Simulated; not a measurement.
# ZnPt: energies, forces and stress near the listed structure

A set of self-consistent runs on ZnPt under moves of single atoms, further strains and shifts, distortions that keep the symmetry, other functionals, to map its energy surface near the listed cell.

Computed with an electronic-structure code (DFT PBEsol, scalar-relativistic, plane waves, PAW, unless a step's input says otherwise).

1 further run of the same task is left out (set aside as unsound or not needed).

## (1) The structure to begin with

Symmetry: P4/mmm, No. 123, tetragonal system. Conventional cell: a = 2.864 Å, b = 2.864 Å, c = 3.510 Å, α = 90.00°, β = 90.00°, γ = 90.00°. Zn (site symmetry 4/mmm) is surrounded by 8 Pt at 2.68 Å and 4 Zn at 2.86 Å. Pt (site symmetry 4/mmm) is surrounded by 8 Zn at 2.68 Å and 4 Pt at 2.86 Å.

Structure file:

```
Zn Pt
1.0
     2.86400    0.00000    0.00000
     0.00000    2.86400    0.00000
     0.00000    0.00000    3.51000
Zn Pt
1 1
Direct
  0.50000 0.50000 0.50000
  0.00000 0.00000 0.00000
```

The structure comes from the Crystallography Open Database.

## (2) A distortion that keeps the symmetry

What differs from the listed cell: strain xx, yy, zz, yz, xz, xy = +3.4, +3.4, +4.9, +0.0, +0.0, +0.0 %.

Input file input.yaml:

```yaml
crystal:
  lattice:
    - [2.9618056, 0.0, 0.0]
    - [0.0, 2.9618056, 0.0]
    - [0.0, 0.0, 3.6825165]
  atoms:
    - { symbol: Zn, position: [0.5, 0.5, 0.5] }
    - { symbol: Pt, position: [0.0, 0.0, 0.0] }
basis:
  ecutwfc: 420
kpoints:
  mp_grid: { grid: [14, 14, 12] }
hamiltonian:
  xc: pbesol
scf:
  occupations: { method: gaussian, width: 0.1 }
output:
  forces: true
  stress: true
  eigenvalues: true
```

Launch:

```
$ dft run input.yaml --threads 1 --pin off --max-ram 1331MiB --backend cpu --events-out ev --progress --plain --runs-dir out
```

Output (excerpt; [...] marks lines left out):

```text
Warning: RAYON_NUM_THREADS=1 ignored (pool sized by the plan → 1); use --threads N
[...]
Pseudopotentials: kind: paw
Pseudopotential: Zn, paw, valence charge 12, recommended cutoff 420 eV (normal), Zn.paw
Pseudopotential: Pt, paw, valence charge 18, recommended cutoff 420 eV (normal), Pt.paw
Functional definition: PBEsol
[...]
Crystal: 2 atoms, lattice volume = 32.304 Å³
Basis set: ecut = 420 eV, 617 PW (Γ), exchange–correlation on 40×40×50 points (8 copies of the dense FFT grid, shifted against one another)
Bands: 19, of which v1, the nominal top of the filled ones, is band 15 counted from 1 (14 counted from 0)
Symmetry: 16 space group operations
Space group: P4/mmm (ITA 123), of the structure as read, at distance tolerance 3.2e-5 Å
k-points: 252 of 2352
[...]
SCF iter   1: F=—  HF=-15665.548551 eV  |F-HF|=—  |Δ(HF+E_count)|=         —  Δρ=8.80e-3  dr2=2.70e-2  ethr=1.77e-3  ⟨swp⟩=5.1  Hψ=20426  notcnv=0
[...]
SCF iter   6: F=-15665.542945 eV  HF=-15665.542945 eV  |F-HF|=1.40e-8  |Δ(HF+E_count)|=   1.72e-7  Δρ=1.13e-5  dr2=2.32e-8  ethr=3.33e-10  ⟨swp⟩=5.5  Hψ=21349  notcnv=0
[...]
SCF converged after 6 iterations
Free energy (F): -15665.542945 eV
[...]
E sigma→0 (E₀):  -15665.541726 eV
Entropy (-TS):   -0.002438 eV (-1.219 meV/atom)
Fermi energy:    15.172873 eV
[...]
--- Forces (eV/Å), atoms counted from 1 ---
  atom   1  Zn     0.00000000    -0.00000000     0.00000000
  atom   2  Pt    -0.00000000     0.00000000     0.00000000
[...]
--- Stress (GPa, compression-positive) ---
      -20.378261       0.000000       0.000000
        0.000000     -20.378261       0.000000
        0.000000       0.000000     -20.175886
  P = ⅓ Tr σ = -20.3108 GPa (-203.108 kbar)
--- Band table (eV; the first three rows and the last of 252) ---
  k-point 0: bands = ["-82.7719", "-36.9491", "-36.8967", "-36.8967", "5.8263", "8.0287", "8.0389", "8.5898", "8.5898", "8.7503", "11.1787", "11.6465", "13.8346", "13.8346", "14.3720", "17.4671", "22.6373", "23.2841", "23.2841"]
[...]
```

Wall time 15 s (1 thread of an x86-64 CPU, shared host); peak memory 0.43 GiB.

## (3) A distortion of lower symmetry

What differs from the listed cell: strain xx, yy, zz, yz, xz, xy = +0.7, +8.3, +5.1, -2.4, +0.0, +0.0 %.

Input file input.yaml:

```yaml
crystal:
  lattice:
    - [2.8834752, 0.0, 0.0]
    - [0.0, 3.10105328, -0.06910832]
    - [0.0, -0.0846963, 3.6884133]
  atoms:
    - { symbol: Zn, position: [0.5, 0.5, 0.5] }
    - { symbol: Pt, position: [0.0, 0.0, 0.0] }
basis:
  ecutwfc: 420
kpoints:
  mp_grid: { grid: [12, 12, 10] }
hamiltonian:
  xc: pbesol
scf:
  occupations: { method: gaussian, width: 0.1 }
output:
  forces: true
  stress: true
  eigenvalues: true
  populations: true
  write_density: true
  write_potential: true
  elf: true
  volumetric_format: npy
```

Launch:

```
$ dft run input.yaml --threads 1 --pin off --max-ram 1331MiB --backend cpu --events-out ev --progress --plain --runs-dir out
```

Output (excerpt; [...] marks lines left out):

```text
Warning: RAYON_NUM_THREADS=1 ignored (pool sized by the plan → 1); use --threads N
[...]
Pseudopotentials: kind: paw
Pseudopotential: Zn, paw, valence charge 12, recommended cutoff 420 eV (normal), Zn.paw
Pseudopotential: Pt, paw, valence charge 18, recommended cutoff 420 eV (normal), Pt.paw
Functional definition: PBEsol
[...]
Crystal: 2 atoms, lattice volume = 32.964 Å³
Basis set: ecut = 420 eV, 645 PW (Γ), exchange–correlation on 40×48×50 points (8 copies of the dense FFT grid, shifted against one another)
Bands: 19, of which v1, the nominal top of the filled ones, is band 15 counted from 1 (14 counted from 0)
Symmetry: 4 space group operations
Space group: P2/m (ITA 10), of the structure as read, at distance tolerance 3.2e-5 Å
k-points: 434 of 1440
[...]
SCF iter   1: F=—  HF=-15665.423567 eV  |F-HF|=—  |Δ(HF+E_count)|=         —  Δρ=9.55e-3  dr2=3.14e-2  ethr=1.77e-3  ⟨swp⟩=5.0  Hψ=35163  notcnv=0
[...]
SCF converged after 6 iterations
Free energy (F): -15665.416842 eV
[...]
E sigma→0 (E₀):  -15665.415579 eV
Entropy (-TS):   -0.002525 eV (-1.263 meV/atom)
Fermi energy:    14.778329 eV
[...]
--- Forces (eV/Å), atoms counted from 1 ---
  atom   1  Zn     0.00000000    -0.00000000     0.00000000
  atom   2  Pt    -0.00000000     0.00000000     0.00000000
[...]
--- Stress (GPa, compression-positive) ---
      -16.927111      -0.000000      -0.000000
       -0.000000     -25.347358       1.480529
       -0.000000       1.480527     -21.245171
  P = ⅓ Tr σ = -21.1732 GPa (-211.732 kbar)
--- Band table (eV; the first three rows and the last of 434) ---
  k-point 0: bands = ["-83.1351", "-37.3221", "-37.2858", "-37.2261", "5.5741", "7.6303", "7.7108", "8.1392", "8.2407", "8.3555", "10.7854", "11.3771", "13.2602", "13.6241", "13.9717", "17.1767", "21.5659", "22.1075", "23.9510"]
[...]
--- Löwdin populations: 2 sites ---
  site symbol       q [e]
     0     Zn     11.0978
     1     Pt     18.4393
  spilling = 0.015430 (of n_electrons = 30.000000)
```

It took 35 s on 1 thread of an x86-64 CPU, shared host; peak memory 0.51 GiB.

Site by site:

| atom | Löwdin electrons |
| --- | --- |
| Zn1 | 11.10 |
| Pt2 | 18.44 |

The Löwdin counts miss 0.46 of the 30 electrons, which the atomic orbitals do not span, so they are no charges.

Density in a lattice plane of the grid's cell (edges 2.88 and 3.69 Å, at 0.000 of the third edge), which holds Pt.

Ten even steps from '0' (0.11 e/Å³) to '9' (11.95 e/Å³):
```
987531000000013578
775421000000012457
443210000000001234
221100000000000112
100000000000000000
000000000000000000
000000000000000000
000000000000000000
000000000000000000
000000000000000000
000000000000000000
000000000000000000
000000000000000000
000000000000000000
100000000000000000
221100000000000112
443210000000001234
775421000000012457
987531000000013578
998531000000013589
```
Columns run along the first of these edges and rows up along the second, over one cell in 18 and 20 even steps from the bottom left corner. Atoms in the plane (fractional): Pt at (0.00, 0.00).

ELF in the same plane.

Values, 12 rows by 10 columns:
```
0.67 0.66 0.57 0.36 0.26 0.30 0.26 0.36 0.57 0.66
0.61 0.57 0.45 0.30 0.27 0.28 0.27 0.30 0.45 0.57
0.41 0.38 0.32 0.28 0.27 0.27 0.27 0.28 0.32 0.38
0.28 0.28 0.27 0.26 0.25 0.24 0.25 0.26 0.27 0.28
0.20 0.20 0.21 0.21 0.21 0.20 0.21 0.21 0.21 0.20
0.16 0.17 0.18 0.19 0.19 0.19 0.19 0.19 0.18 0.17
0.20 0.20 0.21 0.21 0.21 0.20 0.21 0.21 0.21 0.20
0.28 0.28 0.27 0.26 0.25 0.24 0.25 0.26 0.27 0.28
0.41 0.38 0.32 0.28 0.27 0.27 0.27 0.28 0.32 0.38
0.61 0.57 0.45 0.30 0.27 0.28 0.27 0.30 0.45 0.57
0.67 0.66 0.57 0.36 0.26 0.30 0.26 0.36 0.57 0.66
0.67 0.67 0.61 0.39 0.26 0.30 0.26 0.39 0.61 0.67
```
Columns run along the first of these edges and rows up along the second, over one cell in 10 and 12 even steps from the bottom left corner. Atoms in the plane (fractional): Pt at (0.00, 0.00).

Both are smooth fields of the valence electrons: close to the nuclei they are not physical.

## (4) Changed: ecutwfc 400 eV

input.yaml: that of step 3 with these lines changed.

```diff
@@ -9,3 +9,3 @@
 basis:
-  ecutwfc: 420
+  ecutwfc: "400 eV"
 kpoints:
@@ -18,8 +18,3 @@
   forces: true
+  eigenvalues: true
   stress: true
-  eigenvalues: true
-  populations: true
-  write_density: true
-  write_potential: true
-  elf: true
-  volumetric_format: npy
```

Launch:

```
$ dft run input.yaml --threads 1 --pin off --max-ram 1331MiB --backend cpu --events-out ev --progress --plain --runs-dir out
```

Output (excerpt; [...] marks lines left out):

```text
Warning: basis.ecutwfc = 400 eV is below the records' recommended 420 eV, and the density's cutoff is lower with it unless basis.ecutrho_ratio is high enough to keep the records' density cutoff: compare with a run at a higher cutoff
Warning: RAYON_NUM_THREADS=1 ignored (pool sized by the plan → 1); use --threads N
[...]
Pseudopotentials: kind: paw
Pseudopotential: Zn, paw, valence charge 12, recommended cutoff 420 eV (normal), Zn.paw
Pseudopotential: Pt, paw, valence charge 18, recommended cutoff 420 eV (normal), Pt.paw
Functional definition: PBEsol
[...]
Crystal: 2 atoms, lattice volume = 32.964 Å³
Basis set: ecut = 400 eV, 587 PW (Γ), exchange–correlation on 40×48×50 points (8 copies of the dense FFT grid, shifted against one another)
Bands: 19, of which v1, the nominal top of the filled ones, is band 15 counted from 1 (14 counted from 0)
Symmetry: 4 space group operations
Space group: P2/m (ITA 10), of the structure as read, at distance tolerance 3.2e-5 Å
k-points: 434 of 1440
[...]
SCF iter   1: F=—  HF=-15665.422262 eV  |F-HF|=—  |Δ(HF+E_count)|=         —  Δρ=9.58e-3  dr2=3.14e-2  ethr=1.77e-3  ⟨swp⟩=5.0  Hψ=34715  notcnv=0
[...]
SCF iter   6: F=-15665.415565 eV  HF=-15665.415565 eV  |F-HF|=2.11e-8  |Δ(HF+E_count)|=   6.76e-8  Δρ=1.33e-5  dr2=3.48e-8  ethr=3.33e-10  ⟨swp⟩=3.3  Hψ=34340  notcnv=0
[...]
SCF converged after 6 iterations
Free energy (F): -15665.415565 eV
[...]
E sigma→0 (E₀):  -15665.414302 eV
Entropy (-TS):   -0.002525 eV (-1.263 meV/atom)
Fermi energy:    14.778884 eV
[...]
--- Forces (eV/Å), atoms counted from 1 ---
  atom   1  Zn     0.00000000    -0.00000000     0.00000000
  atom   2  Pt    -0.00000000     0.00000000     0.00000000
[...]
--- Stress (GPa, compression-positive) ---
      -16.917652      -0.000000      -0.000000
       -0.000000     -25.335205       1.480412
       -0.000000       1.480410     -21.233835
  P = ⅓ Tr σ = -21.1622 GPa (-211.622 kbar)
--- Band table (eV; the first three rows and the last of 434) ---
  k-point 0: bands = ["-83.1339", "-37.3214", "-37.2851", "-37.2254", "5.5744", "7.6316", "7.7120", "8.1405", "8.2420", "8.3569", "10.7859", "11.3778", "13.2608", "13.6247", "13.9722", "17.1773", "21.5666", "22.1082", "23.9513"]
[...]
```

It took 25 s on 1 thread of an x86-64 CPU, shared host; peak memory 0.51 GiB.

| run | ending | energy change | pressure (GPa) | gap (eV) | force (eV/Å) | cycles | time |
| --- | --- | --- | --- | --- | --- | --- | --- |
| step 3 | converged | 0 | -21.2 | 0.00 | 0.00 | 6 | 35 s |
| variant | converged | +0.6 meV/atom | -21.2 | 0.00 | 0.00 | 6 | 25 s |

Changing the cutoff moves the energy by +0.6 meV/atom. The lower cutoff gives the higher energy: the smaller basis describes the state less well. The log warns that the cutoff is under what these potentials recommend, so the shift is basis error.

(Part 1 of 2 ends here.)
